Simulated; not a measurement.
# Ne⁺ in [He] 2s2 2p5: an all-electron calculation

Aim: the levels, the sizes of the orbitals and the parts of the energy of the neon ion Ne+.

Program: a radial shooting solver on a logarithmic mesh, Libxc functionals. Level of theory: Dirac Kohn-Sham, LDA (Slater exchange, VWN5 correlation), spin-unpolarised, spherical densities, finite nucleus; open shells are shared between the two j in proportion to 2j + 1. These are calculated values, not measurements, unless marked.

## Step 1: The atom as given

- element: neon (Z = 10)
- charge: +1
- electrons: 9
- configuration: [He] 2s2 2p5
- nuclear rms radius: 3.0055 fm

The outer shells:

Ne⁺
```
[He] core
2s [↑↓]
2p [↑↓][↑↓][↑ ]
```

## Step 2: The run

The run's settings:

```text
Z 10
configuration [He] 2s2 2p5
relativity Dirac
functional lda,vwn5
spin unpolarised
j_filling average
nucleus finite rms 3.0055 fm
c 137.035999084
```

**Question.** What will this run give?

The runs gave:

| quantity | value |
| --- | --- |
| total energy | -127.54556 hartree |
| exchange-correlation share of it | 8.74 % |
| −T/E | 0.9987 |
| highest occupied level | 2p3/2, -32.402 eV |
| most extended occupied level | 2p3/2, <r> = 0.884 bohr |
| radius at density 0.001 e/bohr³ | 2.63 bohr |
| maxima of the radial density | 2 |
| ionisation energy, NIST | 40.963 (exp.) eV |

What this shows: The radial density shows 2 maxima for 2 occupied principal shells. The top level binds by 32.402 eV, 79 % of the NIST ionisation energy of 40.963 eV; the potential of a semilocal functional falls off too fast, so its top eigenvalue is too shallow. Spin polarisation and multiplet splitting are left out.

**Sources of the measured values.**

NIST reports: ionisation energy of Ne⁺ 40.963 eV.

Cost: the run behind this took 0.06 s on one thread (processor not recorded).
